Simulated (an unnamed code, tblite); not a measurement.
# Co(GeH3)(CO)4 (C4H3CoGeO4): which spin state is lowest

Aim: set other spin states of Co(GeH3)(CO)4 (C4H3CoGeO4) against its singlet, on many levels of theory.

Program: unnamed code, Gaussian basis. Level of theory: as each input shows. These are calculated values, not measurements.

Levels to be run: triplet, relaxed (GFN1-xTB, GFN2-xTB, PBE0-D4/def2-SVP, PBE-D4/def2-SVP, r2SCAN-D4/def2-SVP, LDA/def2-SVP, BHLYP-D4/def2-SVP, MP2/def2-SVP); broken-symmetry singlet, at the geometry of the singlet (PBE0-D4/def2-SVP, PBE-D4/def2-SVP, r2SCAN-D4/def2-SVP); the singlet's energies come from earlier runs.

5 further runs of the same task are left out: 3 that didn't finish, 2 set aside as unsound or not needed. Runs told in other sessions of the task aren't counted.

## (1) The structure

The geometry is that of the singlet, from an earlier relaxation (r2SCAN-D4/def2-SVP).

13 atoms, charge 0, spin multiplicity 1.

Atoms are counted from 1 here; the program's logs count them from 0.

Bond lengths: Co1–Ge2 2.413 Å, Co1–C6 1.774 Å, Co1–C8 1.776 Å, Co1–C10 1.776 Å, Co1–C12 1.776 Å, Ge2–H3 1.538 Å, Ge2–H4 1.538 Å, Ge2–H5 1.538 Å, C6–O7 1.146 Å, C8–O9 1.150 Å, C10–O11 1.150 Å, C12–O13 1.150 Å. Angles: Ge2–Co1–C6 180.0°, Ge2–Co1–C8 82.4°, Ge2–Co1–C10 82.4°, Ge2–Co1–C12 82.4°, C6–Co1–C8 97.6°, C6–Co1–C10 97.6°, C6–Co1–C12 97.6°, C8–Co1–C10 118.3°, C8–Co1–C12 118.2°, C10–Co1–C12 118.2°, Co1–Ge2–H3 109.9°, Co1–Ge2–H4 109.9°, Co1–Ge2–H5 109.9°, H3–Ge2–H4 109.1°, H3–Ge2–H5 109.1°, H4–Ge2–H5 109.1°, Co1–C6–O7 180.0°, Co1–C8–O9 179.6° and more.

Formally the metal is d8. No spin-orbit coupling is included.

## (2) Relaxing the triplet

Contents of in.yaml:

```yaml
crystal:
  periodic: [false, false, false]
  atoms:
    - {symbol: Co, position_ang: [0.000446, 0.004916, -0.644311]}
    - {symbol: Ge, position_ang: [-0.000561, -0.013011, 1.769111]}
    - {symbol: H, position_ang: [0.740374, 1.224749, 2.301727]}
    - {symbol: H, position_ang: [0.703899, -1.279717, 2.282857]}
    - {symbol: H, position_ang: [-1.446766, 0.004224, 2.291547]}
    - {symbol: C, position_ang: [0.001228, 0.019219, -2.418161]}
    - {symbol: O, position_ang: [0.001560, 0.028643, -3.564310]}
    - {symbol: C, position_ang: [1.760291, -0.019749, -0.407941]}
    - {symbol: O, position_ang: [2.900772, -0.036101, -0.263154]}
    - {symbol: C, position_ang: [-0.861192, 1.537814, -0.396897]}
    - {symbol: O, position_ang: [-1.420116, 2.531000, -0.244887]}
    - {symbol: C, position_ang: [-0.898707, -1.510074, -0.420919]}
    - {symbol: O, position_ang: [-1.481227, -2.491914, -0.284651]}
basis:
  gaussian: {orbitals: def2-SVP}
magnetization: {spin_polarized: true, initial_magnetization: 2}
hamiltonian: {xc: r2scan, dispersion: d4}
scf: {lower_state_search: "off"}
output: {orbitals: {seedname: orbitals}}
relax: {f_tol: 0.02, max_steps: 100}
```

The run is started by

```sh
> dft run in.yaml --threads 4 --pin off --events-out ev --progress --plain --max-ram 4787MiB
```

Output:

```text
Functional definition: r2SCAN
  name "r2SCAN"
  cite "Furness, Kaplan, Ning, Perdew & Sun, J. Phys. Chem. Lett. 11, 8208 (2020) doi:10.1021/acs.jpclett.0c02405"
  cite "Furness, Kaplan, Ning, Perdew & Sun, J. Phys. Chem. Lett. 11, 9248 (2020) doi:10.1021/acs.jpclett.0c03077"
  parent r2scan
  parameter k0 = 0.174
  parameter k1 = 0.065
  parameter a1 = 4.9479
  exchange = r2scan_x(k0 = k0, k1 = k1, a1 = a1)
  correlation = r2scan_c
these checks for a lower state are left out or cut short: stability, starts, cluster_reference, orbital_swaps, neighbouring_geometries, increment
2115 factors; their error is unknown
mean field evaluation 1: about -106493.6426 eV, gradient 4.9e1 eV
mean field evaluation 2: about -106194.3692 eV, gradient 2.5e2 eV
mean field evaluation 4: about -106497.7685 eV, gradient 3.7e1 eV
mean field evaluation 8: about -106498.1893 eV, gradient 3.4e1 eV
mean field evaluation 16: about -106501.5474 eV, gradient 4.7e-3 eV
mean field -106501.54739307 eV, -3913.8596773536 hartree, gradient 5.2e-6 eV, S^2 2.021038; 0 other end points of the search recorded, 0 dependent functions left out
the calculation of the forces begins
reference -106501.54740829 eV, -3913.8596779129 hartree; 60, 58 occupied and 130, 132 virtual orbitals, 2115 factors
relax step   1: F+E_penalty+E_count = -106501.66581294 eV  Δ(F+E_penalty+E_count) = +0.000e0 eV  max|allowed force component| = 3.458e0 eV/Å  Δτ_max = 0.0000 Å  (84 SCF iters, accepted)
these checks for a lower state are left out or cut short: stability, starts, cluster_reference, orbital_swaps, neighbouring_geometries, increment
2115 factors; their error is unknown
mean field -106502.39862829 eV, -3913.8909596712 hartree, gradient 2.2e-6 eV, S^2 2.026018; 0 other end points of the search recorded, 0 dependent functions left out
the calculation of the forces begins
reference -106502.39864266 eV, -3913.8909601992 hartree; 60, 58 occupied and 130, 132 virtual orbitals, 2115 factors
relax step   2: F+E_penalty+E_count = -106502.51452390 eV  Δ(F+E_penalty+E_count) = -8.487e-1 eV  max|allowed force component| = 1.874e0 eV/Å  Δτ_max = 0.1993 Å  (39 SCF iters, accepted)
these checks for a lower state are left out or cut short: stability, starts, cluster_reference, orbital_swaps, neighbouring_geometries, increment
2115 factors; their error is unknown
mean field evaluation 32: about -106501.8023 eV, gradient 3.0e1 eV
mean field -106502.73989756 eV, -3913.9035010855 hartree, gradient 2.3e-6 eV, S^2 2.032216; 0 other end points of the search recorded, 0 dependent functions left out
the calculation of the forces begins
reference -106502.73991238 eV, -3913.9035016300 hartree; 60, 58 occupied and 130, 132 virtual orbitals, 2115 factors
relax step   3: F+E_penalty+E_count = -106502.85472017 eV  Δ(F+E_penalty+E_count) = -3.402e-1 eV  max|allowed force component| = 9.017e-1 eV/Å  Δτ_max = 0.1969 Å  (37 SCF iters, accepted)
[... from here on, the SCF cycles and remarks between the steps are left out ...]
relax step   4: F+E_penalty+E_count = -106502.90923347 eV  Δ(F+E_penalty+E_count) = -5.451e-2 eV  max|allowed force component| = 5.584e-1 eV/Å  Δτ_max = 0.1695 Å  (33 SCF iters, accepted)
relax step   5: F+E_penalty+E_count = -106502.96337873 eV  Δ(F+E_penalty+E_count) = -5.415e-2 eV  max|allowed force component| = 6.350e-1 eV/Å  Δτ_max = 0.1826 Å  (33 SCF iters, accepted)
relax step   6: F+E_penalty+E_count = -106503.05529741 eV  Δ(F+E_penalty+E_count) = -9.192e-2 eV  max|allowed force component| = 1.089e0 eV/Å  Δτ_max = 0.1964 Å  (33 SCF iters, accepted)
relax step   7: F+E_penalty+E_count = -106503.06672112 eV  Δ(F+E_penalty+E_count) = -1.142e-2 eV  max|allowed force component| = 1.529e0 eV/Å  Δτ_max = 0.1938 Å  (33 SCF iters, accepted)
relax step   8: F+E_penalty+E_count = -106503.12323521 eV  Δ(F+E_penalty+E_count) = -5.651e-2 eV  max|allowed force component| = 4.875e-1 eV/Å  Δτ_max = 0.0558 Å  (33 SCF iters, accepted)
relax step   9: F+E_penalty+E_count = -106503.13281146 eV  Δ(F+E_penalty+E_count) = -9.576e-3 eV  max|allowed force component| = 2.684e-1 eV/Å  Δτ_max = 0.0671 Å  (29 SCF iters, accepted)
relax step  10: F+E_penalty+E_count = -106503.13820844 eV  Δ(F+E_penalty+E_count) = -5.397e-3 eV  max|allowed force component| = 6.313e-2 eV/Å  Δτ_max = 0.0838 Å  (28 SCF iters, accepted)
relax step  11: F+E_penalty+E_count = -106503.14092785 eV  Δ(F+E_penalty+E_count) = -2.719e-3 eV  max|allowed force component| = 1.408e-1 eV/Å  Δτ_max = 0.0361 Å  (29 SCF iters, accepted)
relax step  12: F+E_penalty+E_count = -106503.14228245 eV  Δ(F+E_penalty+E_count) = -1.355e-3 eV  max|allowed force component| = 4.328e-2 eV/Å  Δτ_max = 0.0206 Å  (30 SCF iters, accepted)
relax step  13: F+E_penalty+E_count = -106503.14267232 eV  Δ(F+E_penalty+E_count) = -3.899e-4 eV  max|allowed force component| = 2.560e-1 eV/Å  Δτ_max = 0.0191 Å  (29 SCF iters, accepted)
relax step  14: F+E_penalty+E_count = -106503.14540122 eV  Δ(F+E_penalty+E_count) = -2.729e-3 eV  max|allowed force component| = 7.967e-2 eV/Å  Δτ_max = 0.0427 Å  (28 SCF iters, accepted)
relax step  15: F+E_penalty+E_count = -106503.14002374 eV  Δ(F+E_penalty+E_count) = +5.377e-3 eV  max|allowed force component| = 1.230e0 eV/Å  Δτ_max = 0.1497 Å  (35 SCF iters, rejected (line search))
relax step  16: F+E_penalty+E_count = -106503.14850673 eV  Δ(F+E_penalty+E_count) = -3.106e-3 eV  max|allowed force component| = 2.531e-1 eV/Å  Δτ_max = 0.0729 Å  (28 SCF iters, accepted)
relax step  17: F+E_penalty+E_count = -106503.14697781 eV  Δ(F+E_penalty+E_count) = +1.529e-3 eV  max|allowed force component| = 8.978e-1 eV/Å  Δτ_max = 0.0866 Å  (34 SCF iters, rejected (line search))
relax step  18: F+E_penalty+E_count = -106503.15141323 eV  Δ(F+E_penalty+E_count) = -2.906e-3 eV  max|allowed force component| = 1.995e-1 eV/Å  Δτ_max = 0.0433 Å  (29 SCF iters, accepted)
relax step  19: F+E_penalty+E_count = -106503.15140530 eV  Δ(F+E_penalty+E_count) = +7.934e-6 eV  max|allowed force component| = 2.665e-1 eV/Å  Δτ_max = 0.0488 Å  (28 SCF iters, rejected (line search))
relax step  20: F+E_penalty+E_count = -106503.15260862 eV  Δ(F+E_penalty+E_count) = -1.195e-3 eV  max|allowed force component| = 1.475e-1 eV/Å  Δτ_max = 0.0244 Å  (28 SCF iters, accepted)
relax step  21: F+E_penalty+E_count = -106503.15341165 eV  Δ(F+E_penalty+E_count) = -8.030e-4 eV  max|allowed force component| = 1.121e-1 eV/Å  Δτ_max = 0.0242 Å  (28 SCF iters, accepted)
relax step  22: F+E_penalty+E_count = -106503.15352767 eV  Δ(F+E_penalty+E_count) = -1.160e-4 eV  max|allowed force component| = 5.983e-2 eV/Å  Δτ_max = 0.0103 Å  (30 SCF iters, accepted)
relax step  23: F+E_penalty+E_count = -106503.15371263 eV  Δ(F+E_penalty+E_count) = -1.850e-4 eV  max|allowed force component| = 3.466e-2 eV/Å  Δτ_max = 0.0096 Å  (30 SCF iters, accepted)
these checks for a lower state are left out or cut short: stability, starts, cluster_reference, orbital_swaps, neighbouring_geometries, increment
2115 factors; their error is unknown
mean field evaluation 192: about -106503.0374 eV, gradient 2.7e-1 eV
mean field -106503.03775684 eV, -3913.9144472122 hartree, gradient 1.7e-6 eV, S^2 2.028529; 0 other end points of the search recorded, 0 dependent functions left out
the calculation of the forces begins
reference -106503.03777371 eV, -3913.9144478321 hartree; 60, 58 occupied and 130, 132 virtual orbitals, 2115 factors
relax step  24: F+E_penalty+E_count = -106503.15375913 eV  Δ(F+E_penalty+E_count) = -4.651e-5 eV  max|allowed force component| = 7.722e-3 eV/Å  Δτ_max = 0.0040 Å  (21 SCF iters, accepted)
Total energy: -106503.15377600 eV, -3913.9187108377 hartree
Atom 0 at     0.121681     0.208921    -0.655380 Å, force     0.003293     0.005353    -0.005604 eV/Å
Atom 1 at     0.159182     0.255190     1.820312 Å, force    -0.000575    -0.000995    -0.001362 eV/Å
Atom 2 at     0.920987     1.532297     2.249218 Å, force    -0.000196    -0.000288     0.001026 eV/Å
Atom 3 at     0.899265    -0.941733     2.453853 Å, force     0.000196    -0.000188    -0.000552 eV/Å
Atom 4 at    -1.242030     0.332692     2.462431 Å, force    -0.000297     0.000027    -0.000521 eV/Å
Atom 5 at     0.258138     0.452465    -2.629374 Å, force    -0.001284    -0.001709    -0.005902 eV/Å
Atom 6 at     0.019809     0.060876    -3.680914 Å, force     0.000966     0.001189     0.005238 eV/Å
Atom 7 at     1.842997    -0.509201    -0.395670 Å, force     0.001285    -0.005181     0.007607 eV/Å
Atom 8 at     2.781096    -1.041486    -0.003023 Å, force    -0.003396     0.006029    -0.004991 eV/Å
Atom 9 at    -1.330055     1.376792    -0.383042 Å, force    -0.005233    -0.001222     0.007722 eV/Å
Atom 10 at    -2.243559     1.945297     0.016765 Å, force     0.006999    -0.000151    -0.005035 eV/Å
Atom 11 at    -0.801092    -1.343536    -0.656670 Å, force    -0.001962    -0.003201     0.003525 eV/Å
Atom 12 at    -1.386417    -2.328577    -0.598495 Å, force     0.000205     0.000336    -0.001150 eV/Å
Dipole moment:     0.067235     0.114536    -0.236803 e Å
Checks for a lower state left out: stability, starts, cluster_reference, orbital_swaps, neighbouring_geometries, increment
```

Wall time 2.9 min (4 threads of AMD EPYC 7R43, shared host).

The steps of the relaxation: (the energy doesn't fall at every step)

| step | energy from step 1 (eV) | largest force component (eV/Å) |
| --- | --- | --- |
| 1 | 0.0000 | 3.4583 |
| 2 | -0.8487 | 1.8742 |
| 3 | -1.1889 | 0.9017 |
| 4 | -1.2434 | 0.5584 |
| 5 | -1.2976 | 0.6350 |
| 6 | -1.3895 | 1.0888 |
| 7 | -1.4009 | 1.5294 |
| 8 | -1.4574 | 0.4875 |
| 9 | -1.4670 | 0.2684 |
| 10 | -1.4724 | 0.0631 |
| 11 | -1.4751 | 0.1408 |
| 12 | -1.4765 | 0.0433 |
| 13 | -1.4769 | 0.2560 |
| 14 | -1.4796 | 0.0797 |
| 15 | -1.4742 | 1.2297 |
| 16 | -1.4827 | 0.2531 |
| 17 | -1.4812 | 0.8978 |
| 18 | -1.4856 | 0.1995 |
| 19 | -1.4856 | 0.2665 |
| 20 | -1.4868 | 0.1475 |
| 21 | -1.4876 | 0.1121 |
| 22 | -1.4877 | 0.0598 |
| 23 | -1.4879 | 0.0347 |
| 24 | -1.4879 | 0.0077 |

Distances of close pairs at the start and the end, largest changes first:

```
   bond  before (Å)  after (Å)  change (Å)
 Co1–C6       1.774      1.994      +0.220
 Co1–C8       1.776      1.883      +0.107
Co1–C10       1.776      1.883      +0.107
Co1–Ge2       2.413      2.476      +0.063
Co1–C12       1.776      1.806      +0.030
 Ge2–H3       1.538      1.548      +0.010
 Ge2–H4       1.538      1.543      +0.006
 Ge2–H5       1.538      1.543      +0.006
```

## (3) Triplet, first pass, PBE-D4/def2-SVP

start.molden holds the orbitals of an earlier run on this state, given as this run's starting guess.

Contents of in.yaml:

```yaml
crystal:
  periodic: [false, false, false]
  atoms:
    - {symbol: Co, position_ang: [0.121681, 0.208921, -0.655380]}
    - {symbol: Ge, position_ang: [0.159182, 0.255190, 1.820312]}
    - {symbol: H, position_ang: [0.920987, 1.532297, 2.249218]}
    - {symbol: H, position_ang: [0.899265, -0.941733, 2.453853]}
    - {symbol: H, position_ang: [-1.242030, 0.332692, 2.462431]}
    - {symbol: C, position_ang: [0.258138, 0.452465, -2.629374]}
    - {symbol: O, position_ang: [0.019809, 0.060876, -3.680914]}
    - {symbol: C, position_ang: [1.842997, -0.509201, -0.395670]}
    - {symbol: O, position_ang: [2.781096, -1.041486, -0.003023]}
    - {symbol: C, position_ang: [-1.330055, 1.376792, -0.383042]}
    - {symbol: O, position_ang: [-2.243559, 1.945297, 0.016765]}
    - {symbol: C, position_ang: [-0.801092, -1.343536, -0.656670]}
    - {symbol: O, position_ang: [-1.386417, -2.328577, -0.598495]}
basis:
  gaussian: {orbitals: def2-SVP, initial_orbitals: start.molden}
magnetization: {spin_polarized: true, initial_magnetization: 2}
hamiltonian: {xc: pbe, dispersion: d4}
output: {orbitals: {seedname: orbitals}}
```

Same command.

Output:

```text
Functional definition: PBE
  name "PBE"
  cite "Perdew, Burke & Ernzerhof, Phys. Rev. Lett. 77, 3865 (1996) doi:10.1103/PhysRevLett.77.3865"
  parent pbe
  parameter kappa = 0.804
  parameter beta = 0.06672455060314922
  exchange = pbe_x(kappa = kappa, mu = beta*pi^2/3)
  correlation = pbe_c(beta = beta)
2115 factors; their error is unknown
mean field evaluation 1: about -106481.8326 eV, gradient 5.9e0 eV
mean field evaluation 2: about -106481.9786 eV, gradient 2.4e-1 eV
mean field evaluation 4: about -106481.9004 eV, gradient 8.5e-3 eV
mean field evaluation 8: about -106471.9537 eV, gradient 5.5e1 eV
mean field evaluation 16: about -106479.3244 eV, gradient 1.3e1 eV
mean field evaluation 32: about -106481.2436 eV, gradient 3.4e0 eV
mean field -106481.90036299 eV, -3913.1376623156 hartree, gradient 2.1e-5 eV, S^2 2.016029; 5 other end points of the search recorded, 0 dependent functions left out
reference -106481.90041530 eV, -3913.1376642377 hartree; 60, 58 occupied and 130, 132 virtual orbitals, 2115 factors
Total energy: -106482.34094546 eV, -3913.1538534228 hartree
```

Wall time 11 s (4 threads of AMD EPYC 7R43, shared host).

Report: HOMO -4.04 eV, LUMO -4.92 eV (over both spins; with the spin held, an empty level of the minority spin lies below the top filled one); ⟨S²⟩ 2.016 (pure: 2.00).

## (4) Triplet, GFN1-xTB

Tight binding, by tblite at 300 K electronic temperature and without a spin-polarisation term:

```python
tblite.interface.Calculator('GFN1-xTB', numbers, positions, charge=0, uhf=2).singlepoint()
```

Energy -920.8972 eV.

## (5) Triplet, GFN2-xTB

Tight binding, by tblite at 300 K electronic temperature and without a spin-polarisation term:

```python
tblite.interface.Calculator('GFN2-xTB', numbers, positions, charge=0, uhf=2).singlepoint()
```

Energy -864.2735 eV.

## (6) Triplet, PBE0-D4/def2-SVP

in.yaml: that of step 3 with these lines changed.

```diff
@@ -19,3 +19,4 @@
 magnetization: {spin_polarized: true, initial_magnetization: 2}
-hamiltonian: {xc: pbe, dispersion: d4}
+hamiltonian: {xc: pbe0, dispersion: d4}
+scf: {omitted_lower_state_checks: [starts]}
 output: {orbitals: {seedname: orbitals}}
```

The command is unchanged.

Output, shortened:

```text
Functional definition: PBE0
  name "PBE0"
  cite "Adamo & Barone, J. Chem. Phys. 110, 6158 (1999) doi:10.1063/1.478522"
  cite "Perdew, Burke & Ernzerhof, Phys. Rev. Lett. 77, 3865 (1996) doi:10.1103/PhysRevLett.77.3865"
  parent pbe
[...]
1894 factors; integrals over basis functions are off by at most 1.3e-3 eV
[...]
mean field -106481.50762395 eV, -3913.1232294219 hartree, gradient 1.6e-5 eV, S^2 2.046666; 0 other end points of the search recorded, 0 dependent functions left out
reference -106481.50766079 eV, -3913.1232307760 hartree; 60, 58 occupied and 130, 132 virtual orbitals, 1894 factors
Total energy: -106481.89078479 eV, -3913.1373103230 hartree
Checks for a lower state left out: starts
```

It took 9.5 s on 4 threads of AMD EPYC 7R43, shared host; peak memory 0.94 GiB.

From the report: HOMO -5.17 eV, LUMO -3.22 eV (over both spins); ⟨S²⟩ 2.047 (pure: 2.00).

## (7) Triplet, PBE-D4/def2-SVP

in.yaml: that of step 6 with these lines changed.

```diff
@@ -19,3 +19,3 @@
 magnetization: {spin_polarized: true, initial_magnetization: 2}
-hamiltonian: {xc: pbe0, dispersion: d4}
+hamiltonian: {xc: pbe, dispersion: d4}
 scf: {omitted_lower_state_checks: [starts]}
```

Launched as before.

Output:

```text
Functional definition: PBE
  name "PBE"
  cite "Perdew, Burke & Ernzerhof, Phys. Rev. Lett. 77, 3865 (1996) doi:10.1103/PhysRevLett.77.3865"
  parent pbe
  parameter kappa = 0.804
  parameter beta = 0.06672455060314922
  exchange = pbe_x(kappa = kappa, mu = beta*pi^2/3)
  correlation = pbe_c(beta = beta)
these checks for a lower state are left out or cut short: starts
2115 factors; their error is unknown
mean field evaluation 1: about -106481.4857 eV, gradient 7.6e0 eV
mean field evaluation 2: about -106481.9633 eV, gradient 6.5e-1 eV
mean field evaluation 4: about -106481.9003 eV, gradient 8.9e-2 eV
mean field evaluation 8: about -106481.9004 eV, gradient 1.2e-5 eV
mean field -106481.90036299 eV, -3913.1376623156 hartree, gradient 1.2e-5 eV, S^2 2.016029; 0 other end points of the search recorded, 0 dependent functions left out
reference -106481.90041530 eV, -3913.1376642377 hartree; 60, 58 occupied and 130, 132 virtual orbitals, 2115 factors
Total energy: -106482.34094546 eV, -3913.1538534228 hartree
Checks for a lower state left out: starts
```

Wall time 4.9 s (4 threads of AMD EPYC 7R43, shared host).

HOMO -4.04 eV, LUMO -4.92 eV (over both spins; with the spin held, an empty level of the minority spin lies below the top filled one); ⟨S²⟩ 2.016 (pure: 2.00).

## (8) Triplet, r2SCAN-D4/def2-SVP

in.yaml: that of step 7 with these lines changed.

```diff
@@ -19,3 +19,3 @@
 magnetization: {spin_polarized: true, initial_magnetization: 2}
-hamiltonian: {xc: pbe, dispersion: d4}
+hamiltonian: {xc: r2scan, dispersion: d4}
 scf: {omitted_lower_state_checks: [starts]}
```

Launched as before.

Output:

```text
Functional definition: r2SCAN
  name "r2SCAN"
  cite "Furness, Kaplan, Ning, Perdew & Sun, J. Phys. Chem. Lett. 11, 8208 (2020) doi:10.1021/acs.jpclett.0c02405"
  cite "Furness, Kaplan, Ning, Perdew & Sun, J. Phys. Chem. Lett. 11, 9248 (2020) doi:10.1021/acs.jpclett.0c03077"
  parent r2scan
  parameter k0 = 0.174
  parameter k1 = 0.065
  parameter a1 = 4.9479
  exchange = r2scan_x(k0 = k0, k1 = k1, a1 = a1)
  correlation = r2scan_c
these checks for a lower state are left out or cut short: starts
2115 factors; their error is unknown
mean field evaluation 1: about -106502.9123 eV, gradient 4.7e0 eV
mean field evaluation 2: about -106503.1021 eV, gradient 2.8e-1 eV
mean field evaluation 4: about -106503.0378 eV, gradient 9.0e-3 eV
mean field -106503.03777727 eV, -3913.9144479629 hartree, gradient 5.0e-5 eV, S^2 2.028534; 0 other end points of the search recorded, 0 dependent functions left out
reference -106503.03779420 eV, -3913.9144485849 hartree; 60, 58 occupied and 130, 132 virtual orbitals, 2115 factors
Total energy: -106503.15379649 eV, -3913.9187115906 hartree
Checks for a lower state left out: starts
```

It took 12 s on 4 threads of AMD EPYC 7R43, shared host.

HOMO -4.42 eV, LUMO -4.59 eV (over both spins; with the spin held, an empty level of the minority spin lies below the top filled one); ⟨S²⟩ 2.029 (pure: 2.00).

## (9) Triplet, LDA/def2-SVP

in.yaml: that of step 8 with these lines changed.

```diff
@@ -19,3 +19,3 @@
 magnetization: {spin_polarized: true, initial_magnetization: 2}
-hamiltonian: {xc: r2scan, dispersion: d4}
+hamiltonian: {xc: lda}
 scf: {omitted_lower_state_checks: [starts]}
```

The command is unchanged.

Output:

```text
Functional definition: SPW92
  name "SPW92"
  cite "Dirac, Proc. Camb. Phil. Soc. 26, 376 (1930) doi:10.1017/S0305004100016108"
  cite "Slater, Phys. Rev. 81, 385 (1951) doi:10.1103/PhysRev.81.385"
  cite "Perdew & Wang, Phys. Rev. B 45, 13244 (1992) doi:10.1103/PhysRevB.45.13244"
  exchange = slater_x
  correlation = pw_c
these checks for a lower state are left out or cut short: starts
2115 factors; their error is unknown
mean field evaluation 1: about -106258.0439 eV, gradient 1.8e1 eV
mean field evaluation 2: about -106258.8722 eV, gradient 1.3e0 eV
mean field evaluation 4: about -106258.8506 eV, gradient 1.5e-1 eV
mean field evaluation 8: about -106258.8510 eV, gradient 1.7e-5 eV
mean field -106258.85101773 eV, -3904.9407500654 hartree, gradient 1.7e-5 eV, S^2 2.015640; 0 other end points of the search recorded, 0 dependent functions left out
reference -106258.85106669 eV, -3904.9407518649 hartree; 60, 58 occupied and 130, 132 virtual orbitals, 2115 factors
Total energy: -106258.85106669 eV, -3904.9407518649 hartree
Checks for a lower state left out: starts
```

Run time: 2.7 s. Hardware: 4 threads of AMD EPYC 7R43, shared host.

Report: HOMO -4.13 eV, LUMO -5.36 eV (over both spins; with the spin held, an empty level of the minority spin lies below the top filled one); ⟨S²⟩ 2.016 (pure: 2.00).

[end of part 1 of 2]
